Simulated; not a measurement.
**Pb(100) (Fm-3m bulk, slab 8 Å thick) with one adsorbed N per surface cell: relaxation and tunnelling images**

Aim: relax Pb(100) (Fm-3m bulk, slab 8 Å thick) with one adsorbed N per surface cell, then simulate its STM images at several biases, and see how charge moves on adsorption.

The COD entry's cell or inner coordinates are ideal or old and differ from later refinements, so a difference from it is no clean test against experiment.

Computed with an electronic-structure code (DFT PBE, scalar-relativistic, plane waves, PAW, unless a step's input says otherwise).

### 1 The system as given

It takes space group P4mm (No. 99, tetragonal). Conventional cell: a = 3.493 Å, b = 3.493 Å, c = 29.589 Å, α = 90.00°, β = 90.00°, γ = 90.00°. Pb (site symmetry 4mm) is surrounded by 8 Pb at 3.49 Å. Pb (site symmetry 4mm) is surrounded by 12 Pb at 3.49 Å. Around Pb (site symmetry 4mm) lie 1 N at 2.18 Å. Around N (site symmetry 4mm) lie 1 Pb at 2.18 Å.

As a file:

```cif
data_structure
_symmetry_space_group_name_H-M 'P 1'
_symmetry_Int_Tables_number 1
_cell_length_a 3.4928
_cell_length_b 3.4928
_cell_length_c 29.5894
_cell_angle_alpha 90.000
_cell_angle_beta 90.000
_cell_angle_gamma 90.000
_cell_volume 360.99
loop_
_atom_site_label
_atom_site_type_symbol
_atom_site_fract_x
_atom_site_fract_y
_atom_site_fract_z
_atom_site_occupancy
Pb1 Pb 0.50000 0.50000 0.33796 1
Pb2 Pb 0.00000 0.00000 0.42143 1
Pb3 Pb 0.50000 0.50000 0.50490 1
Pb4 Pb 0.00000 0.00000 0.58837 1
N1 N 0.00000 0.00000 0.66204 1
```

Slab cut from the bulk at the bulk's listed lattice constants, lower half held.

### 2 Relaxing the atoms

Input file input.yaml:

```yaml
crystal:
  lattice:
    - [3.49282466, 0.0, 0.0]
    - [0.0, 3.49282466, 0.0]
    - [0.0, 0.0, 29.589399843]
  atoms:
    - { symbol: Pb, position: [0.5, 0.5, 0.3379588654] }
    - { symbol: Pb, position: [0.0, 0.0, 0.4214279471] }
    - { symbol: Pb, position: [0.5, 0.5, 0.5048970202] }
    - { symbol: Pb, position: [0.0, 0.0, 0.5883661019] }
    - { symbol: "N", position: [0.0, 0.0, 0.6620411346], spin: 3.0 }
basis:
  ecutwfc: 420.0
  fft_grid_basis: typed
kpoints:
  mp_grid: { grid: [7, 7, 1] }
hamiltonian:
  xc: pbe
  pseudopotentials: { kind: paw }
scf:
  occupations: { method: gaussian, width: 0.1 }
output:
  forces: true
  eigenvalues: true
  populations: true
efield:
  axis: 3
  dipole_correction: true
  ramp_width: 0.04
magnetization:
  spin_polarized: true
relax:
  adjacent_minimum: "off"
  f_tol: 0.04
  max_steps: 40
  constraints: [{ sites: [0, 1] }]
```

The run is started by

```bash
dft run input.yaml --threads 1 --pin off --max-ram 2211MiB --backend cpu --events-out ev --progress --plain --runs-dir out
```

What it wrote, cut to the lines that bear on the results:

```text
Warning: RAYON_NUM_THREADS=1 ignored (pool sized by the plan → 1); use --threads N
[...]
Pseudopotentials: kind: paw
Pseudopotential: Pb, paw, valence charge 14, recommended cutoff 420 eV (normal), Pb.paw
Pseudopotential: N, paw, valence charge 5, recommended cutoff 420 eV (normal), N.paw
Functional definition: PBE
[...]
Crystal: 5 atoms, lattice volume = 360.985 Å³
Basis set: ecut = 420 eV, 7007 PW (Γ), exchange–correlation on 48×48×400 points (8 copies of the dense FFT grid, shifted against one another)
Bands: 39, of which v1, the nominal top of the filled ones, is band 31 counted from 1 (30 counted from 0)
Symmetry: 8 space group operations
k-points: 10 of 49
[...]
Starting moments: Σ|m| = 3 μB on 1 of 5 sites
[...]
SCF iter   1: F=—  HF=-48005.607912 eV  |F-HF|=—  |Δ(HF+E_count)|=         —  Δρ=4.11e-2 (↑6.31e-3 ↓4.11e-2)  dr2=4.36e1  dr2_m=1.55e0  M=0.988 μB ∫|m|=1.443 μB  β_m=0.30  ethr=3.10e-3  p=0.000 e·Å  D=5.08e-9 V/Å  ΔV_dip=-0.00 eV  dr2_dipole=1.90e1  V_vac-E_F(+/−)=5.39/5.39 eV  ⟨swp⟩=10.7 [...]
spin=Collinear: LDOS preconditioning applied to the charge; magnetization (m = ρ↑ − ρ↓) channel mixes plain (no charge-response kernel on spin).
[...]
spin-set hold released at iteration 7 (site moments contracting): the magnetisation degrees of freedom join the quasi-Newton model from the next iteration; the mixer history was flushed
[...]
Free energy (F): -48004.748377 eV
[...]
E sigma→0 (E₀):  -48004.742041 eV
Entropy (-TS):   -0.012673 eV (-2.535 meV/atom)
Fermi energy:    0.460598 eV
Dipole field:    D = -0.114636 V/Å  (p = -0.228690 e·Å, saw-weighted, corrected)
Work function:   Φ+ = 6.9906 eV   Φ− = 3.5986 eV
Levels:          The Fermi level and band energies are counted from a zero that moves with the ramp; work functions are not
[...]
--- Forces (eV/Å), atoms counted from 1 ---
  atom   1  Pb     0.00000000     0.00000000     0.01304959
  atom   2  Pb    -0.00000000    -0.00000000    -0.01142753
  atom   3  Pb    -0.00000000     0.00000000    -0.00515487
  atom   4  Pb     0.00000000     0.00000000     0.01222921
  atom   5  N     -0.00000000    -0.00000000    -0.00870397
[...]
--- Band table (eV; the first three rows and the last of 20) ---
[...]
--- Relaxed structure (4 steps of the walk, 4 accepted, 0 SCFs on fresh bases) ---
  F+E_penalty+E_count = -48004.74837720 eV   max|allowed force component| = 1.223e-2 eV/Å
  atoms:
    - { symbol: Pb, position: [0.49999999999999994, 0.49999999999999994, 0.33795886540000003] }
    - { symbol: Pb, position: [0.0, 0.0, 0.4214279471] }
    - { symbol: Pb, position: [0.49999999999999994, 0.49999999999999994, 0.5129011717029537] }
    - { symbol: Pb, position: [2.16359147619485e-17, 0.0, 0.6015113144071718] }
    - { symbol: N, position: [2.3248022511365677e-17, 0.0, 0.676165806454452] }
--- Löwdin populations: 5 sites ---
  site symbol       q [e]    m [muB]
     0     Pb     13.9543     0.0584
     1     Pb     13.9877     0.0044
     2     Pb     13.9246     0.1107
     3     Pb     13.7144    -0.1325
     4      N      5.2420     1.9937
  spilling = 0.002903 (of n_electrons = 61.000000)
```

Run time: 2.7 min. Hardware: 1 thread of Arm Neoverse V1, shared host; peak memory 0.61 GiB.

Step by step:

| step | energy from step 1 (eV/cell) | largest force component (eV/Å) |
| --- | --- | --- |
| 1 | 0.0000 | 0.1542 |
| 2 | -0.0457 | 0.1107 |
| 3 | -0.0596 | 0.0509 |
| 4 | -0.0603 | 0.0122 |

Step 1 is the start.

The cell repeats along c, and a dipole correction in the vacuum removes the field between the copies.

Atoms 1, 2, counted from 1, stay fixed.

This gives work function 6.99 eV (top face), 3.60 eV (bottom face); dipole along +c -0.229 e·Å per cell.

### 3 Densities by energy window

The windows are in eV from the zero of bias; a denser mesh resolves them.

Input file input.yaml:

```yaml
crystal:
  lattice:
    - [3.49282466, 0.0, 0.0]
    - [0.0, 3.49282466, 0.0]
    - [0.0, 0.0, 29.589399843]
  atoms:
    - { symbol: Pb, position: [0.5, 0.5, 0.3379588654] }
    - { symbol: Pb, position: [0.0, 0.0, 0.4214279471] }
    - { symbol: Pb, position: [0.5, 0.5, 0.5129011717] }
    - { symbol: Pb, position: [0.0, 0.0, 0.6015113144] }
    - { symbol: "N", position: [0.0, 0.0, 0.6761658065], spin: 1.71 }
basis:
  ecutwfc: 420.0
  fft_grid_basis: typed
kpoints:
  mp_grid: { grid: [17, 17, 1] }
hamiltonian:
  xc: pbe
  pseudopotentials: { kind: paw }
scf:
  occupations: { method: gaussian, width: 0.1 }
output:
  forces: true
  eigenvalues: true
  populations: true
  band_densities:
    - { e_range: [-2.0, -1.0] }
    - { e_range: [-1.0, -0.5] }
    - { e_range: [-0.5, -0.25] }
    - { e_range: [-0.25, 0.0] }
    - { e_range: [0.0, 0.25] }
    - { e_range: [0.25, 0.5] }
    - { e_range: [0.5, 1.0] }
    - { e_range: [1.0, 1.5] }
  band_residual_tolerance: 1.0e-05
  write_potential: true
  elf: true
  write_density: true
  volumetric_format: npy
efield:
  axis: 3
  dipole_correction: true
  ramp_width: 0.04
magnetization:
  spin_polarized: true
checkpoint:
  read: start.run
  write: ck
  compress: false
  write_wavefunctions: false
  write_every: 100000
```

The run is started by

```bash
dft run input.yaml --threads 1 --pin off --max-ram 2211MiB --backend cpu --events-out ev --progress --plain --runs-dir out
```

What it wrote:

```text
Warning: checkpoint.read: spin seed differs: saved 0aca35f3639c…, current 4c395b476e7c…; the loaded state replaces the seed-built initial guess (but the starting_ns of a DFT+U solve that opens without the state's occupation matrices), so the run may converge into the producing seed's basin, or, where the symmetry group that follows from this deck's starting moments and starting_ns does not hold the saved magnetisation, lose that magnetisation at its first build. Where atoms have moved since the state was saved, this difference can also decide whether moments are moved with them. A self-consistent run of this deck without the state starts from its starting moments and, under a DFT+U term, its starting_ns
Warning: RAYON_NUM_THREADS=1 ignored (pool sized by the plan → 1); use --threads N
Engine: dft, aarch64-unknown-linux-gnu
[... 4 set-up lines as earlier in the session ...]
  parameter kappa = 0.804
  parameter beta = 0.06672455060314922
  exchange = pbe_x(kappa = kappa, mu = beta*pi^2/3)
  correlation = pbe_c(beta = beta)
Crystal: 5 atoms, lattice volume = 360.985 Å³
Basis set: ecut = 420 eV, 7007 PW (Γ), exchange–correlation on 48×48×400 points (8 copies of the dense FFT grid, shifted against one another)
Bands: 38, of which v1, the nominal top of the filled ones, is band 31 counted from 1 (30 counted from 0)
[... 1 set-up line as earlier in the session ...]
k-points: 45 of 289
Non-local potential: Pb, projectors of the file, l = 0: 2, l = 1: 2, l = 2: 2, l = 3: 2
Non-local potential: N, projectors of the file, l = 0: 2, l = 1: 2, l = 2: 1
PAW form: soft (Blöchl's): semilocal exchange-correlation on the pseudo side does not see the compensation charge
PAW one-centre angular grid: Pb, 590 points (default); XC on 64 Gauss nodes
PAW one-centre angular grid: N, 110 points (default); XC on 64 Gauss nodes
Initial density: read from a saved state, or passed on in memory by an earlier SCF of this step, an earlier step, the calling program or the single point that the run made first
Stability of the state it starts from, as read at its close in the collinear treatment: not read negative (Ritz values of 1 − χ₀K, real part plus size of imaginary part, from 0.53 to 0.78, by its mixing steps under the symmetry group of the SCF that read it); its run was given moments
Starting moments: Σ|m| = 1.71 μB on 1 of 5 sites; this step starts from the density that it was given
Initial wavefunctions: pseudopotential atomic-orbital guess
Functional: x = pbe(κ = 0.804, μ = 0.2195149727645171), c = pbe(β = 0.06672455060314922)
iter 1 solved again at ethr=1.06e-4 eV; its pass at ethr=3.10e-3 eV (dr2=6.48e-2 eV) is discarded
SCF iter   1: F=—  HF=-48004.707608 eV  |F-HF|=—  |Δ(HF+E_count)|=         —  Δρ=9.40e-4 (↑9.40e-4 ↓8.36e-4)  dr2=7.02e-2  dr2_m=2.21e-3  M=1.784 μB ∫|m|=2.148 μB  β_m=1.20  ethr=1.06e-4  p=-0.229 e·Å  D=-1.15e-1 V/Å  ΔV_dip=3.39 eV  dr2_dipole=2.22e-2  V_vac-E_F(+/−)=7.06/3.67 eV  ⟨swp⟩=2.0  Hψ=21104  notcnv=0
efield: sawtooth ramp at fractional position 0.9800 (handed on by an earlier solve), width 0.0400; the density the first Hamiltonian is built on has a dipole p = -0.229 e·Å; the dipole correction subtracts the counter field D = -1.15e-1 V/Å, which shifts the + side's vacuum level by +3.39 eV against the − side's; the planar-averaged density in the ramp window peaks in size at 5.5e-7 e/Å³
preconditioner: auto → LDOS  [metal: Δε(μ)=0.010 eV  Ē_g=15.184 eV  σ=0.100 eV  W_gap=0.05  n_scr=54 (ndim 8)  ℏωp=15.3 eV  f_vac=0.560  D(μ)=3.08/eV (n_scr^D=10)]
spin=Collinear: LDOS preconditioning applied to the charge; magnetization (m = ρ↑ − ρ↓) channel mixes plain (no charge-response kernel on spin).
SCF iter   2: F=—  HF=-48004.710208 eV  |F-HF|=—  |Δ(HF+E_count)|=   2.60e-3  Δρ=3.64e-4 (↑3.49e-4 ↓3.64e-4)  dr2=3.31e-2  dr2_m=1.61e-4  M=1.707 μB ∫|m|=2.132 μB  β_m=0.39  ethr=1.06e-4  p=-0.229 e·Å  D=-1.15e-1 V/Å  ΔV_dip=3.40 eV  dr2_dipole=7.32e-3  V_vac-E_F(+/−)=7.06/3.66 eV  ⟨swp⟩=1.0  Hψ=3421  notcnv=0
density mixer auto → msr1: a metal under ldos (density of states about μ 0.63 of a free-electron gas's, 54 screened modes)
SCF iter   3: F=—  HF=-48004.707506 eV  |F-HF|=—  |Δ(HF+E_count)|=   2.70e-3  Δρ=4.44e-4 (↑4.36e-4 ↓4.44e-4)  dr2=4.21e-3  dr2_m=5.84e-4  M=1.658 μB ∫|m|=2.127 μB  β_m=0.69  ethr=5.43e-5  p=-0.232 e·Å  D=-1.16e-1 V/Å  ΔV_dip=3.44 eV  dr2_dipole=3.93e-4  V_vac-E_F(+/−)=7.08/3.64 eV  ⟨swp⟩=1.2  Hψ=3466  notcnv=0
SCF iter   4: F=—  HF=-48004.708868 eV  |F-HF|=—  |Δ(HF+E_count)|=   1.36e-3  Δρ=6.77e-5 (↑4.34e-5 ↓6.77e-5)  dr2=3.91e-5  dr2_m=4.91e-6  M=1.698 μB ∫|m|=2.116 μB  β_m=0.69  ethr=6.91e-6  p=-0.234 e·Å  D=-1.17e-1 V/Å  ΔV_dip=3.46 eV  dr2_dipole=7.18e-7  V_vac-E_F(+/−)=7.09/3.62 eV  ⟨swp⟩=1.8  Hψ=3931  notcnv=0
SCF iter   5: F=—  HF=-48004.708843 eV  |F-HF|=—  |Δ(HF+E_count)|=   2.50e-5  Δρ=3.28e-5 (↑1.95e-5 ↓3.28e-5)  dr2=5.24e-6  dr2_m=1.77e-6  M=1.700 μB ∫|m|=2.115 μB  β_m=0.81  ethr=6.42e-8  p=-0.234 e·Å  D=-1.17e-1 V/Å  ΔV_dip=3.47 eV  dr2_dipole=1.47e-6  V_vac-E_F(+/−)=7.09/3.62 eV  ⟨swp⟩=2.4  Hψ=6365  notcnv=0
SCF iter   6: F=—  HF=-48004.708847 eV  |F-HF|=—  |Δ(HF+E_count)|=   3.96e-6  Δρ=1.77e-5 (↑1.26e-5 ↓1.77e-5)  dr2=3.28e-6  dr2_m=4.95e-7  M=1.700 μB ∫|m|=2.114 μB  β_m=0.78  ethr=8.58e-9  p=-0.234 e·Å  D=-1.17e-1 V/Å  ΔV_dip=3.47 eV  dr2_dipole=6.55e-7  V_vac-E_F(+/−)=7.09/3.62 eV  ⟨swp⟩=2.1  Hψ=6094  notcnv=0
SCF iter   7: F=—  HF=-48004.708847 eV  |F-HF|=—  |Δ(HF+E_count)|=   5.71e-7  Δρ=7.50e-6 (↑3.92e-6 ↓7.50e-6)  dr2=3.39e-7  dr2_m=9.20e-8  M=1.701 μB ∫|m|=2.114 μB  β_m=0.78  ethr=5.38e-9  p=-0.234 e·Å  D=-1.17e-1 V/Å  ΔV_dip=3.47 eV  dr2_dipole=1.61e-7  V_vac-E_F(+/−)=7.09/3.62 eV  ⟨swp⟩=2.0  Hψ=5652  notcnv=0
SCF iter   8: F=—  HF=-48004.708847 eV  |F-HF|=—  |Δ(HF+E_count)|=   9.89e-8  Δρ=2.20e-6 (↑1.45e-6 ↓2.20e-6)  dr2=1.14e-8  dr2_m=1.04e-8  M=1.701 μB ∫|m|=2.113 μB  β_m=0.87  ethr=1.64e-10  p=-0.234 e·Å  D=-1.17e-1 V/Å  ΔV_dip=3.47 eV  dr2_dipole=3.33e-9  V_vac-E_F(+/−)=7.09/3.62 eV  ⟨swp⟩=20.1  Hψ=33351  notcnv=0
SCF iter   9: F=-48004.708847 eV  HF=-48004.708847 eV  |F-HF|=6.48e-10  |Δ(HF+E_count)|=   3.48e-8  Δρ=3.38e-7 (↑3.14e-7 ↓3.38e-7)  dr2=1.34e-9  dr2_m=1.68e-10  M=1.701 μB ∫|m|=2.113 μB  ethr=1.87e-11  p=-0.234 e·Å  D=-1.17e-1 V/Å  ΔV_dip=3.47 eV  dr2_dipole=1.60e-10  V_vac-E_F(+/−)=7.09/3.62 eV  ⟨swp⟩=14.8  Hψ=26131  notcnv=0
SCF 1 converged in 9 iterations: F = -48004.708847 eV  dr2 = 1.34e-9
WARN: The output density's exchange-correlation potential varies sharply where the density is thin. Do not read a vacuum level from v_tot or v_xc, or from such a field of the output density. On a cell that repeats whose density bears no net charge and no dipole along the vacuum's axis use v_es (v_loc + v_h of the components); under efield.dipole_correction with no amplitude use v_es + v_field, which holds any external_charges[].barrier, or the levels of the report's work_function block, which leave it out; under a non-zero efield.amplitude the vacuum is tilted and has no level; on a cell that repeats and bears such a dipole with no correction it is tilted too, and efield.dipole_correction with no amplitude gives each side of its ramp a level where efield: is served; in a cell that repeats whose density bears a net charge (total_charge, or a fill off its count) it is curved and has none; of a slab under crystal.periodic whose density bears no net charge use v_es, which has a level on each side, short of where the two are joined; of another it falls or rises all the way out and has none; of a slab beside external_charges read slab_vacuum_level instead, which it has where they leave it neutral. The grid or the basis barely resolves most such structure, and the values can differ between equally converged runs; as a rule a tighter scf.convergence.dr2_threshold does not remove it. Where the density itself ripples (under the LDA too) a higher basis.ecutwfc lessens it. The files hold the spikes' plane waves up to the density's cutoff. Files: v_tot_of_output_density and the like, and their columns of v_z.tsv (output.write_potential); v_xc_of_output_density and the like, and their columns of v_comp_z.tsv (output.write_potential_components). Measured: with its Gaussian average of σ = 0.25 Å subtracted twice, the exchange-correlation potential is over 0.1 eV at 340 of the grid points where the equally averaged density (valence and model cores) is under 1e-3 e/Å³, and 0.664 eV at the most among them, at an averaged density of 8.1e-8 e/Å³. The input density's (outcome.potential() and, of a run that writes arrays, v_tot and v_xc) is over 0.1 eV, so measured, at 136 points of its own thin density, 0.569 eV at the most. See output.write_potential in the manual, Limitations
NSCF: frozen V_eff on 18 k-points
efield: sawtooth ramp at fractional position 0.9800 (kept from the solve that this one continues, or follows in the run), width 0.0400; the density the first Hamiltonian is built on has a dipole p = -0.234 e·Å; the dipole correction subtracts the counter field D = -1.17e-1 V/Å, which shifts the + side's vacuum level by +3.47 eV against the − side's; the planar-averaged density in the ramp window peaks in size at 5.5e-7 e/Å³
SCF converged after 9 iterations
Magnetization: 1.7007 μB (31.3504 up, 29.6496 down)
Absolute magnetization: 2.1200 μB (∫|ρ↑−ρ↓|, with the PAW one-centre terms)
Spin contamination: 0.2701 ħ² per cell (⟨S²⟩ above its minimum at these occupations)
Per-site moments (μB) at R_I (Å): [(-0.011382716918367924, 1.4407901722500003), (-0.020966079346001688, 1.4407901722500003), (0.01279084549866503, 1.4407901722500003), (-0.005203317898508464, 0.91120491693948), (1.4992065610628484, 0.91120491693948)]
Free energy (F): -48004.708847 eV
Harris-Foulkes:  -48004.708847 eV  (|F-HF|=6.48e-10)
Internal energy: -48004.695376 eV  (E = F + TS)
E sigma→0 (E₀):  -48004.702112 eV
Entropy (-TS):   -0.013472 eV (-2.694 meV/atom)
Fermi energy:    0.395706 eV
Dipole field:    D = -0.117406 V/Å  (p = -0.234217 e·Å, saw-weighted, corrected)
Work function:   Φ+ = 7.0908 eV   Φ− = 3.6168 eV
Levels:          The Fermi level and band energies are counted from a zero that moves with the ramp; work functions are not
--- Per-component energies (eV) ---
  E_band       = -763.199016
  E_kinetic    = 1273.516580
  E_local      = -56002.685480  (includes V_loc(G=0)·N_el)
  E_nonlocal   = 1446.524237
  E_hartree    = 27239.858601
  E_xc         = -937.687248
  E_vxc        = -598.741842  (∫ρ·V_xc dr)
  E_paw        = -41749.361564  (= ΣΔE_a)
  E_vpaw       = -1358.477036  (= ΣTr[D̂ρ^β])
  E_aug_tail   = 0.000273  (compensation charges beyond the density's cutoff)
  E_efield     = 0.013749  (sawtooth field / dipole correction)
  E_vefield    = -3.050376  (∫n·V_field dr)
  E_ewald      = 20725.125476
  E_smearing   = -0.013472  (= −TS)
  E_closure    = -0.000000  (closes the sum)
  Σ components = -48004.708847   (vs F -48004.708847, Δ=0.00e0)
--- Forces (eV/Å), atoms counted from 1 ---
  atom   1  Pb     0.00000000    -0.00000000     0.13997758
  atom   2  Pb    -0.00000000     0.00000000    -0.07558760
  atom   3  Pb    -0.00000000    -0.00000000    -0.08111814
  atom   4  Pb     0.00000000    -0.00000000     0.20800967
  atom   5  N     -0.00000000     0.00000000    -0.19127181
  max |Σ_I F_I| component: 9.71e-6 eV/Å
--- Band table (eV; the first three rows and the last of 90) ---
  k-point 0 ↑: bands = ["-16.9192", "-16.8428", "-16.8243", "-16.7585", "-16.7252", "-16.7092", "-16.7092", "-16.6462", "-16.6462", "-16.6263", "-16.6234", "-16.5837", "-16.5607", "-16.5503", "-16.4455", "-16.4455", "-16.4433", "-16.2764", "-16.2072", "-16.2072", "-13.3576", "-10.7854", "-9.9469", "-8.4044", "-7.2874", "-2.4962", "-1.1689", "-1.1604", "-1.1604", "0.9985", "3.1332", "3.1332", "3.1841", "4.0675", "4.0675", "4.0750", "4.9118", "5.6212"]
  k-point 1 ↑: bands = ["-16.9131", "-16.8368", "-16.8212", "-16.7555", "-16.7211", "-16.7115", "-16.7084", "-16.6489", "-16.6469", "-16.6285", "-16.6209", "-16.5808", "-16.5544", "-16.5538", "-16.4502", "-16.4460", "-16.4444", "-16.2789", "-16.2107", "-16.2070", "-13.3481", "-10.7420", "-9.9058", "-8.3702", "-7.2650", "-2.4637", "-1.2088", "-1.1566", "-1.1540", "0.9604", "2.6913", "3.0077", "3.1830", "3.6048", "4.1127", "4.3220", "4.7506", "5.1566"]
  k-point 2 ↑: bands = ["-16.8974", "-16.8213", "-16.8108", "-16.7457", "-16.7234", "-16.7062", "-16.7055", "-16.6552", "-16.6500", "-16.6338", "-16.6156", "-16.5715", "-16.5634", "-16.5352", "-16.4633", "-16.4516", "-16.4435", "-16.2859", "-16.2208", "-16.2064", "-13.3208", "-10.6118", "-9.7828", "-8.2692", "-7.2010", "-2.3715", "-1.3420", "-1.1455", "-1.1244", "0.7330", "1.8716", "2.3040", "3.3063", "3.3312", "4.0140", "4.2467", "4.4827", "5.0341"]
  k-point 44 ↓: bands = ["-16.8272", "-16.8267", "-16.8207", "-16.7492", "-16.7470", "-16.7418", "-16.7310", "-16.6558", "-16.5399", "-16.5233", "-16.4931", "-16.4920", "-16.4561", "-16.4422", "-16.4396", "-16.3725", "-16.3563", "-16.2851", "-16.2846", "-16.1942", "-10.4341", "-6.3274", "-6.2372", "-6.1764", "-5.4558", "-2.2577", "-2.1643", "-1.4834", "-1.4747", "-0.3069", "-0.1911", "0.0685", "0.8297", "1.0341", "1.4736", "1.5745", "1.9439", "2.0674"]
--- Löwdin populations: 5 sites ---
  site symbol       q [e]    m [muB]
     0     Pb     13.9558    -0.0212
     1     Pb     13.9894    -0.0371
     2     Pb     13.9268     0.0237
     3     Pb     13.7039    -0.1901
     4      N      5.2470     1.9192
  spilling = 0.002903 (of n_electrons = 61.000000)
--- Band densities, each state counted as filled ---
  window                                       electrons  max residual (eV)  cut levels
  e_range: [-2, -1]                  2.612457 + 1.608997             6.6e-9           0
  e_range: [-1, -0.5]                0.470588 + 0.470588             7.0e-9           0
  e_range: [-0.5, -0.25]             0.373702 + 0.429066             6.9e-9           0
  e_range: [-0.25, 0]                0.193772 + 0.525952             1.2e-8           0
  e_range: [0, 0.25]                 0.415225 + 0.207612             4.8e-6           0
  e_range: [0.25, 0.5]               0.276817 + 0.719723             3.4e-6           0
  e_range: [0.5, 1]                  0.667820 + 0.986159             3.5e-6           0
  e_range: [1, 1.5]                  0.802768 + 1.197232             3.5e-6           0
```

Wall time 4.7 min (1 thread of Arm Neoverse V1, shared host); peak memory 1.1 GiB.

From the log: work function 7.09 eV (top face), 3.62 eV (bottom face); dipole along +c -0.234 e·Å per cell.

band_densities.tsv:

```
# window	n_electrons_up	n_electrons_dn	max_residual_ev	n_cut_levels
# fermi_ev = 0.395706
# range_zeros_ev = 0.395706 0.395706
# range_zeros_ev: from where a range's energies are measured, in spin up and in spin down where the run solves two channels
e_range_-2_-1	2.612457	1.608997	6.555e-9	0
e_range_-1_-0.5	0.470588	0.470588	6.983e-9	0
e_range_-0.5_-0.25	0.373702	0.429066	6.906e-9	0
e_range_-0.25_0	0.193772	0.525952	1.194e-8	0
e_range_0_0.25	0.415225	0.207612	4.842e-6	0
e_range_0.25_0.5	0.276817	0.719723	3.422e-6	0
e_range_0.5_1	0.667820	0.986159	3.512e-6	0
e_range_1_1.5	0.802768	1.197232	3.507e-6	0
```

[end of part 1 of 2]
